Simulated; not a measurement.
# AlGaAs2: freezing in a mode

The task, for AlGaAs2: trace the energy along mode 6.

Program: an electronic-structure code. Level of theory: DFT PBEsol, scalar-relativistic, plane waves, PAW. These are calculated values, not measurements.

1 further run of the same task is left out (set aside as unsound or not needed). Runs told in other sessions of the task aren't counted.

### Step 1. The structure to begin with

The structure is trigonal, space group R3m (No. 160). Conventional cell: a = 4.009 Å, b = 4.009 Å, c = 19.633 Å, α = 90.00°, β = 90.00°, γ = 120.00°. Al (site symmetry 3m) is surrounded by 4 As at 2.45 to 2.46 Å. Ga (site symmetry 3m) is surrounded by 4 As at 2.45 to 2.46 Å. As (site symmetry 3m) has 3 Ga at 2.46 Å and 1 Al at 2.46 Å in its first shell of neighbours. As (site symmetry 3m) is surrounded by 3 Al at 2.45 Å and 1 Ga at 2.45 Å.

As a file:

```cif
data_structure
_symmetry_space_group_name_H-M 'R3m:H'
_symmetry_Int_Tables_number 160
_cell_length_a 4.0085
_cell_length_b 4.0085
_cell_length_c 19.6329
_cell_angle_alpha 90.000
_cell_angle_beta 90.000
_cell_angle_gamma 120.000
_cell_volume 273.20
loop_
_atom_site_label
_atom_site_type_symbol
_atom_site_symmetry_multiplicity
_atom_site_Wyckoff_symbol
_atom_site_fract_x
_atom_site_fract_y
_atom_site_fract_z
_atom_site_occupancy
Al1 Al 3 a 0.00000 0.00000 0.00023 1
Ga1 Ga 3 a 0.33333 0.66667 0.16653 1
As1 As 3 a 0.66667 0.33333 0.20833 1
As2 As 3 a 0.33333 0.66667 0.04157 1
```

It goes back to an entry of the Materials Project, which need not be the stable form.

This cell was relaxed beforehand with the same method: volume 22.77 Å³/atom, gap on the mesh 0.82 eV.

### Step 2. Zero of energy

Reference values: F = -13895.2905 eV; pressure -0.02 GPa; largest force 0.004 eV/Å; gap on the mesh 0.82 eV. It was computed beforehand with the settings of the runs below.

### Step 3. The scan: freezing in a mode

Mode 6 of the phonon run on this cell, counted from the lowest, is frozen in: each atom moves by x times its row below, so x is the largest displacement.

```
atom     ux     uy      uz
 Al1  0.000  0.000   0.355
 Ga2  0.000  0.000  -0.356
 As3  0.000  0.000   1.000
 As4  0.000  0.000  -0.796
```

### Step 4. x = -0.120 Å

input.yaml

```yaml
crystal:
  lattice:
    - [2.0042694188, 1.1571654885, 6.5443087553]
    - [-2.0042694188, 1.1571654885, 6.5443087553]
    - [0.0, -2.314330977, 6.5443087553]
  atoms:
    - { symbol: Al, position: [0.9976021553, 0.9976021553, 0.9976021553] }
    - { symbol: Ga, position: [0.5023107612, 0.5023107612, 0.5023107612] }
    - { symbol: As, position: [0.1188887196, 0.1188887196, 0.1188887196] }
    - { symbol: As, position: [0.6299621677, 0.6299621677, 0.6299621677] }
basis:
  ecutwfc: 420
kpoints:
  mp_grid: { grid: [12, 12, 12] }
hamiltonian:
  xc: pbesol
scf:
  occupations: { method: gaussian, width: 0.05 }
output:
  forces: true
  stress: true
  eigenvalues: true
```

Command:

```bash
> dft run input.yaml --threads 2 --pin off --max-ram 5120MiB --backend cpu --events-out ev --progress --plain --runs-dir out
```

What it wrote, shortened:

```text
Warning: RAYON_NUM_THREADS=2 ignored (pool sized by the plan → 2); use --threads N
[...]
Pseudopotentials: kind: paw
Pseudopotential: Al, paw, valence charge 3, recommended cutoff 420 eV (normal), Al.paw
Pseudopotential: Ga, paw, valence charge 13, recommended cutoff 420 eV (normal), Ga.paw
Pseudopotential: As, paw, valence charge 15, recommended cutoff 420 eV (normal), As.paw
Functional definition: PBEsol
[...]
Crystal: 4 atoms, lattice volume = 91.068 Å³
Basis set: ecut = 420 eV, 1779 PW (Γ), FFT grids on a1−a3, a2−a3, a3, exchange–correlation on 54×54×96 points (8 copies of the dense FFT grid, shifted against one another)
Bands: 28, of which v1, the nominal top of the filled ones, is band 23 counted from 1 (22 counted from 0)
Symmetry: 6 space group operations
Space group: R3m (ITA 160), of the structure as read, at distance tolerance 4.5e-5 Å
k-points: 189 of 1728 (time reversal used)
[...]
SCF iter   1: F=—  HF=-13895.145676 eV  |F-HF|=—  |Δ(HF+E_count)|=         —  Δρ=3.01e-3  dr2=1.89e-2  ethr=1.77e-3  ⟨swp⟩=6.2  Hψ=23294  notcnv=0
[...]
SCF iter   7: F=-13895.139326 eV  HF=-13895.139326 eV  |F-HF|=4.30e-8  |Δ(HF+E_count)|=   7.19e-7  Δρ=7.22e-6  dr2=4.35e-8  ethr=2.17e-10  ⟨swp⟩=5.7  Hψ=22412  notcnv=0
[...]
SCF converged after 7 iterations
Free energy (F): -13895.139326 eV
[...]
E sigma→0 (E₀):  -13895.139326 eV
Fermi energy:    7.673904 eV
[...]
--- Forces (eV/Å), atoms counted from 1 ---
  atom   1  Al     0.00000000    -0.00000000     0.02912767
  atom   2  Ga     0.00000000     0.00000000    -0.54114472
  atom   3  As     0.00000000    -0.00000000     1.51386368
  atom   4  As    -0.00000000     0.00000000    -1.00185358
[...]
--- Stress (GPa, compression-positive) ---
        0.306928       0.000000      -0.000000
        0.000000       0.306928      -0.000000
        0.000000      -0.000000       0.191363
  P = ⅓ Tr σ = 0.2684 GPa (2.684 kbar)
--- Band table (eV; the first three rows and the last of 189) ---
  k-point 0: bands = ["-27.8379", "-27.8250", "-27.8250", "-27.8075", "-27.8075", "-27.5978", "-27.5978", "-27.5883", "-27.5825", "-27.5825", "-7.3549", "-7.3164", "-7.3164", "-7.2647", "-7.2647", "-5.2112", "-3.5911", "0.8879", "5.8793", "5.8793", "6.8836", "7.2706", "7.2706", "8.0904", [...]
[...]
```

It took 11 s on 2 threads of Intel Xeon 6975P-C (Granite Rapids), shared host; peak memory 0.67 GiB.

### Step 5. Point x = 0.090 Å

input.yaml

```yaml
crystal:
  lattice:
    - [2.0042694188, 1.1571654885, 6.5443087553]
    - [-2.0042694188, 1.1571654885, 6.5443087553]
    - [0.0, -2.314330977, 6.5443087553]
  atoms:
    - { symbol: Al, position: [1.0013988804, 1.0013988804, 1.0013988804] }
    - { symbol: Ga, position: [0.4985014669, 0.4985014669, 0.4985014669] }
    - { symbol: As, position: [0.1295850365, 0.1295850365, 0.1295850365] }
    - { symbol: As, position: [0.6214435132, 0.6214435132, 0.6214435132] }
basis:
  ecutwfc: 420
kpoints:
  mp_grid: { grid: [12, 12, 12] }
hamiltonian:
  xc: pbesol
scf:
  occupations: { method: gaussian, width: 0.05 }
output:
  forces: true
  stress: true
  eigenvalues: true
```

Command:

```bash
> dft run input.yaml --threads 2 --pin off --max-ram 5120MiB --backend cpu --events-out ev --progress --plain --runs-dir out
```

What it wrote, shortened:

```text
[...]
SCF converged after 7 iterations
Free energy (F): -13895.205051 eV
[...]
E sigma→0 (E₀):  -13895.205051 eV
Fermi energy:    7.445050 eV
[...]
--- Forces (eV/Å), atoms counted from 1 ---
  atom   1  Al     0.00000000     0.00000000    -0.20614316
  atom   2  Ga     0.00000000    -0.00000000     0.28682383
  atom   3  As     0.00000000     0.00000000    -0.98340367
  atom   4  As    -0.00000000    -0.00000000     0.90270593
[...]
--- Stress (GPa, compression-positive) ---
        0.162451       0.000000       0.000000
        0.000000       0.162451      -0.000000
        0.000000      -0.000000      -0.135079
  P = ⅓ Tr σ = 0.0633 GPa (0.633 kbar)
--- Band table (eV; the first three rows and the last of 189) ---
  k-point 0: bands = ["-27.9365", "-27.9365", "-27.9054", "-27.9054", "-27.9053", "-27.4832", "-27.4695", "-27.4695", "-27.4495", "-27.4495", "-7.6887", "-7.6270", "-7.6270", "-7.5495", "-7.5495", "-5.2999", "-3.5155", "1.0454", "6.0828", "6.0828", "7.1275", "7.1275", "7.1481", "7.7419", [...]
[...]
```

It took 10 s on 2 threads of Intel Xeon 6975P-C (Granite Rapids), shared host; peak memory 0.66 GiB.

### Step 6. Point x = -0.060 Å

input.yaml

```yaml
crystal:
  lattice:
    - [2.0042694188, 1.1571654885, 6.5443087553]
    - [-2.0042694188, 1.1571654885, 6.5443087553]
    - [0.0, -2.314330977, 6.5443087553]
  atoms:
    - { symbol: Al, position: [0.9986869339, 0.9986869339, 0.9986869339] }
    - { symbol: Ga, position: [0.5012223914, 0.5012223914, 0.5012223914] }
    - { symbol: As, position: [0.1219448102, 0.1219448102, 0.1219448102] }
    - { symbol: As, position: [0.6275282664, 0.6275282664, 0.6275282664] }
basis:
  ecutwfc: 420
kpoints:
  mp_grid: { grid: [12, 12, 12] }
hamiltonian:
  xc: pbesol
scf:
  occupations: { method: gaussian, width: 0.05 }
output:
  forces: true
  stress: true
  eigenvalues: true
  write_density: true
  write_potential: true
  elf: true
  volumetric_format: npy
```

Command:

```bash
> dft run input.yaml --threads 2 --pin off --max-ram 5120MiB --backend cpu --events-out ev --progress --plain --runs-dir out
```

What it wrote:

```text
Warning: RAYON_NUM_THREADS=2 ignored (pool sized by the plan → 2); use --threads N
basis.fft_grid_basis auto: the FFT boxes are laid along the combinations [[1, -1, 0], [0, 1, 0], [0, -1, 1]] of the cell's own vectors, 4.009, 6.941 and 4.009 Å long. The dense box has 27×48×27 points. Along the cell's own vectors, as sized, it would have 48×48×48, 3.16 times as many. Of the 6 symmetry operations that the crystal satisfies within crystal.symmetry.tolerance (time reversal apart; of a slab, those that keep its plane) the dense box along the cell's own vectors carries 6, and the one as laid loses 4 of those. basis.fft_grid_basis: typed keeps the cell's own vectors: state it where this run's energies or levels are differenced outside the engine with another run's, or held beside a run that keeps those vectors. Those combinations have planes normal to reciprocal vector 3, as the cell's own vectors have. Each planar average written beside output.write_density, output.write_potential has a row for each plane of the box: 27. The volumetric files lie along those combinations, not along the cell's own vectors: a cube or XSF file states them, and fields.json those of NumPy files.
Engine: dft, x86_64-unknown-linux-gnu
[... 5 set-up lines as earlier in the session ...]
  exchange = pbesol_x
  correlation = pbesol_c
Crystal: 4 atoms, lattice volume = 91.068 Å³
Basis set: ecut = 420 eV, 1779 PW (Γ), FFT grids on a1−a2, a2, −a2+a3, exchange–correlation on 54×96×54 points (8 copies of the dense FFT grid, shifted against one another)
Bands: 28, of which v1, the nominal top of the filled ones, is band 23 counted from 1 (22 counted from 0)
[... 2 set-up lines as earlier in the session ...]
k-points: 189 of 1728 (time reversal used)
Non-local potential: Al, projectors of the file, l = 0: 2, l = 1: 2, l = 2: 1
Non-local potential: Ga, projectors of the file, l = 0: 2, l = 1: 2, l = 2: 3, l = 3: 1
Non-local potential: As, projectors of the file, l = 0: 2, l = 1: 2, l = 2: 3, l = 3: 1
PAW form: soft (Blöchl's): semilocal exchange-correlation on the pseudo side does not see the compensation charge
PAW frozen core: Al, regenerated for the run's functional, and the local potential with it (the file was generated under x = pbe(κ = 0.804, μ = 0.2195149727645171), c = pbe(β = 0.06672455060314922))
PAW frozen core: Ga, regenerated for the run's functional, and the local potential with it (the file was generated under x = pbe(κ = 0.804, μ = 0.2195149727645171), c = pbe(β = 0.06672455060314922))
PAW frozen core: As, regenerated for the run's functional, and the local potential with it (the file was generated under x = pbe(κ = 0.804, μ = 0.2195149727645171), c = pbe(β = 0.06672455060314922))
PAW one-centre angular grid: Al, 110 points (default); XC on 64 Gauss nodes
PAW one-centre angular grid: Ga, 590 points (default); XC on 64 Gauss nodes
PAW one-centre angular grid: As, 590 points (default); XC on 64 Gauss nodes
Initial density: superposition of atomic densities (neutral atoms: chi_scale 0, normalization atom), corrected by the library's trained network
Initial wavefunctions: pseudopotential atomic-orbital guess
Functional: x = pbesol(κ = 0.804, μ = 0.12345679012345678), c = pbesol(β = 0.046)
SCF iter   1: F=—  HF=-13895.258969 eV  |F-HF|=—  |Δ(HF+E_count)|=         —  Δρ=3.06e-3  dr2=1.76e-2  ethr=1.77e-3  ⟨swp⟩=6.2  Hψ=23180  notcnv=0
preconditioner: auto → Resta (q_TF=auto, 2.435 Å⁻¹)  ε∞=3.5  [insulator: Δε(μ)=0.836 eV  Ē_g=12.447 eV  σ=0.050 eV  W_gap=1.00  n_scr=28 (ndim 8)  ℏωp=19.8 eV  f_vac=0.039  D(μ)=0.00/eV (n_scr^D=0)  ε∞_Penn≈3.5]
SCF iter   2: F=—  HF=-13895.253477 eV  |F-HF|=—  |Δ(HF+E_count)|=   5.49e-3  Δρ=1.64e-3  dr2=4.35e-3  ethr=3.82e-5  ⟨swp⟩=2.1  Hψ=8250  notcnv=0  defer=87
SCF iter   3: F=—  HF=-13895.252836 eV  |F-HF|=—  |Δ(HF+E_count)|=   6.40e-4  Δρ=5.64e-4  dr2=4.80e-4  ethr=9.46e-6  ⟨swp⟩=2.0  Hψ=7525  notcnv=0  defer=90
SCF iter   4: F=—  HF=-13895.252848 eV  |F-HF|=—  |Δ(HF+E_count)|=   1.13e-5  Δρ=2.41e-4  dr2=7.21e-5  ethr=1.04e-6  ⟨swp⟩=2.0  Hψ=7560  notcnv=0  defer=90
SCF iter   5: F=—  HF=-13895.252798 eV  |F-HF|=—  |Δ(HF+E_count)|=   4.97e-5  Δρ=1.12e-4  dr2=1.03e-5  ethr=1.57e-7  ⟨swp⟩=2.0  Hψ=7586  notcnv=0  defer=105
SCF iter   6: F=—  HF=-13895.252809 eV  |F-HF|=—  |Δ(HF+E_count)|=   1.12e-5  Δρ=2.30e-5  dr2=4.78e-7  ethr=2.23e-8  ⟨swp⟩=2.0  Hψ=7562  notcnv=0  defer=106
SCF iter   7: F=-13895.252810 eV  HF=-13895.252810 eV  |F-HF|=4.51e-8  |Δ(HF+E_count)|=   5.85e-7  Δρ=6.83e-6  dr2=3.64e-8  ethr=2.17e-10  ⟨swp⟩=12.1  Hψ=45757  notcnv=0
SCF 1 converged in 7 iterations: F = -13895.252810 eV  dr2 = 3.64e-8
  Residual-converged pass: ⟨swp⟩=1.0  Hψ=6051  notcnv=0  max |occ|·‖R‖ = 7.1e-9 eV (tolerance 1.0e-8 eV)  dr2=3.64e-8  dr2_onsite=2.66e-8  max |Δocc| = 1.3e-42
SCF converged after 7 iterations
Free energy (F): -13895.252810 eV
Harris-Foulkes:  -13895.252810 eV  (|F-HF|=4.51e-8)
Internal energy: -13895.252810 eV  (E = F + TS)
E sigma→0 (E₀):  -13895.252810 eV
Fermi energy:    7.589201 eV
--- Per-component energies (eV) ---
  E_band       = -593.991547
  E_kinetic    = 345.861109
  E_local      = -6337.208737  (includes V_loc(G=0)·N_el)
  E_nonlocal   = -899.692709
  E_hartree    = 3248.497504
  E_xc         = -265.031069
  E_vxc        = -245.503422  (∫ρ·V_xc dr)
  E_paw        = -5991.288441  (= ΣΔE_a)
  E_vpaw       = 45.563717  (= ΣTr[D̂ρ^β])
  E_aug_tail   = -0.000117  (compensation charges beyond the density's cutoff)
  E_ewald      = -3999.205324
  E_core_change = 2.814974  (= ΣΔE_core)
  E_smearing   = -0.000000  (= −TS)
  E_closure    = -0.000000  (closes the sum)
  Σ components = -13895.252810   (vs F -13895.252810, Δ=0.00e0)
--- Forces (eV/Å), atoms counted from 1 ---
  atom   1  Al     0.00000000    -0.00000000     0.05142529
  atom   2  Ga     0.00000000     0.00000000    -0.25291825
  atom   3  As     0.00000000    -0.00000000     0.73195913
  atom   4  As     0.00000000     0.00000000    -0.53047877
  max |Σ_I F_I| component: 1.26e-5 eV/Å
--- Stress (GPa, compression-positive) ---
        0.061788       0.000000       0.000000
        0.000000       0.061788      -0.000000
        0.000000      -0.000000       0.076558
  P = ⅓ Tr σ = 0.0667 GPa (0.667 kbar)
--- Band table (eV; the first three rows and the last of 189) ---
  k-point 0: bands = ["-27.7341", "-27.7218", "-27.7218", "-27.7045", "-27.7045", "-27.6894", "-27.6894", "-27.6726", "-27.6693", "-27.6693", "-7.4336", "-7.3894", "-7.3894", "-7.3314", "-7.3314", "-5.1929", "-3.6161", "0.9347", "6.0076", "6.0076", "6.9821", "7.1599", "7.1599", "8.0165", "8.9040", "11.0414", "11.0414", "11.0975"]
  k-point 1: bands = ["-27.7340", "-27.7219", "-27.7218", "-27.7045", "-27.7044", "-27.6894", "-27.6893", "-27.6726", "-27.6693", "-27.6693", "-7.4336", "-7.3918", "-7.3877", "-7.3323", "-7.3312", "-5.1248", "-3.5726", "0.9876", "5.4557", "5.9185", "6.2462", "6.9151", "6.9901", "8.7585", "9.4038", "10.9108", "11.2839", "11.3247"]
  k-point 2: bands = ["-27.7339", "-27.7219", "-27.7218", "-27.7045", "-27.7042", "-27.6894", "-27.6890", "-27.6724", "-27.6694", "-27.6693", "-7.4353", "-7.3965", "-7.3835", "-7.3347", "-7.3305", "-4.9253", "-3.4514", "1.1271", "4.4820", "5.0299", "5.7013", "6.5794", "6.5983", "9.4535", "9.9954", "10.6891", "11.6223", "11.8743"]
  k-point 188: bands = ["-27.7341", "-27.7218", "-27.7218", "-27.7045", "-27.7045", "-27.6894", "-27.6894", "-27.6726", "-27.6693", "-27.6693", "-7.4349", "-7.3894", "-7.3894", "-7.3313", "-7.3313", "-4.5892", "-4.5398", "2.9562", "3.5994", "6.1974", "6.1974", "6.7972", "6.7972", "8.8354", "9.2962", "11.6246", "11.6246", "11.9473"]
```

Wall time 14 s (2 threads of Intel Xeon 6975P-C (Granite Rapids), shared host); peak memory 0.68 GiB.

Axes a, b and c in the maps are those of this run's conventional cell (a, b, c = 4.009, 4.009, 19.633 Å).

Density in a lattice plane of the grid's cell (edges 4.01 and 19.63 Å, at 0.000 of the third edge), which holds Al and Ga and As.

Ten even steps from ' ' (0.02 e/Å³) to '@' (44.25 e/Å³):
```
            
            
            
            
            
            
::          
..          
            
@@          
            
            
            
            
            
            
..          
::          
            
            
```
Columns run along the first of these edges and rows up along the second, over one cell in 6 and 20 even steps from the bottom left corner. Atoms in the plane (fractional): Al at (0.00, 1.00), Ga at (0.00, 0.50), As at (0.00, 0.12), As at (0.00, 0.63).

ELF in the same plane.

Values, 12 rows by 6 columns:
```
0.10 0.17 0.33 0.42 0.33 0.17
0.02 0.14 0.47 0.53 0.47 0.14
0.01 0.06 0.35 0.55 0.35 0.06
0.59 0.69 0.69 0.29 0.69 0.69
0.70 0.66 0.33 0.06 0.33 0.66
0.26 0.19 0.46 0.50 0.46 0.19
0.10 0.14 0.35 0.48 0.35 0.14
0.03 0.17 0.69 0.88 0.70 0.17
0.01 0.05 0.33 0.53 0.33 0.05
0.62 0.67 0.47 0.25 0.48 0.67
0.69 0.69 0.35 0.05 0.35 0.69
0.17 0.25 0.70 0.59 0.70 0.25
```
Columns run along the first of these edges and rows up along the second, over one cell in 6 and 12 even steps from the bottom left corner. Atoms in the plane (fractional): Al at (0.00, 1.00), Ga at (0.00, 0.50), As at (0.00, 0.12), As at (0.00, 0.63).

Both are smooth fields of the valence electrons: close to the nuclei they are not physical.

Maxima of ELF outside the ion cores: 0.92 on the Al–As line, 1.1 Å from Al; 0.78 on the As–Ga line, 1.1 Å from As.

(Part 1 of 2 ends here.)
